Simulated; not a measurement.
# CuNi: the cost of one run

Method: DFT PBEsol, scalar-relativistic, plane waves, PAW.

57 further runs of the same task are left out: 2 that didn't finish, 55 set aside as unsound or not needed.

## 1. The starting structure

Symmetry: Cmmm, No. 65, orthorhombic system. The conventional cell has a = 2.574 Å, b = 4.122 Å, c = 4.133 Å, α = 90.00°, β = 90.00°, γ = 90.00°. Around Cu (site symmetry mmm) lie 6 Cu at 2.43 to 2.57 Å and 4 Ni at 2.43 Å. Around Ni (site symmetry mmm) lie 6 Ni at 2.43 to 2.57 Å and 4 Cu at 2.43 Å.

Coordinates:

```
CELL_PARAMETERS angstrom
1.28715 -2.06125 0.00000
1.28715 2.06125 0.00000
0.00000 0.00000 4.13315
ATOMIC_POSITIONS crystal
Cu 0.50000 0.50000 0.50000
Ni 0.00000 0.00000 0.00000
```

The structure comes from the Materials Project (structure only).

## 6. The grid

The energy is mapped over volume and a fixed ferromagnetic moment.

The axes are (1) volume per atom: 9 values from 8.88 to 12.78 Å³; (2) total spin moment of the cell, held fixed: 11 values from 0.0 to 1.0 μB.

Nothing else is relaxed (shape and fractional coordinates fixed). Points are written as (first, second).

(The set-up runs are not shown.)

## 7. The run at (10.83 Å³, 0.0 μB)

File input.yaml:

```yaml
crystal:
  lattice:
    - [1.2878428644, -2.0470502776, 0.0]
    - [1.2878428644, 2.0470502776, 0.0]
    - [0.0, 0.0, 4.1096605684]
  atoms:
    - { symbol: Cu, position: [0.5, 0.5, 0.5] }
    - { symbol: Ni, position: [0.0, 0.0, 0.0] }
basis:
  ecutwfc: 520.0
kpoints:
  mp_grid: { grid: [22, 22, 12] }
hamiltonian:
  xc: pbesol
scf:
  occupations: { method: gaussian, width: 0.15 }
  lower_state_search: "off"
output:
  forces: true
  stress: true
  eigenvalues: true
```

Run with:

```bash
$ dft run input.yaml --threads 4 --pin off --max-ram 8192MiB --backend cpu --events-out ev --progress --plain --runs-dir out
```

What time and memory should one allow on 4 threads of Intel Xeon 6975P-C (Granite Rapids), shared host?

About 4.3 s, with a peak of 0.82 GiB.
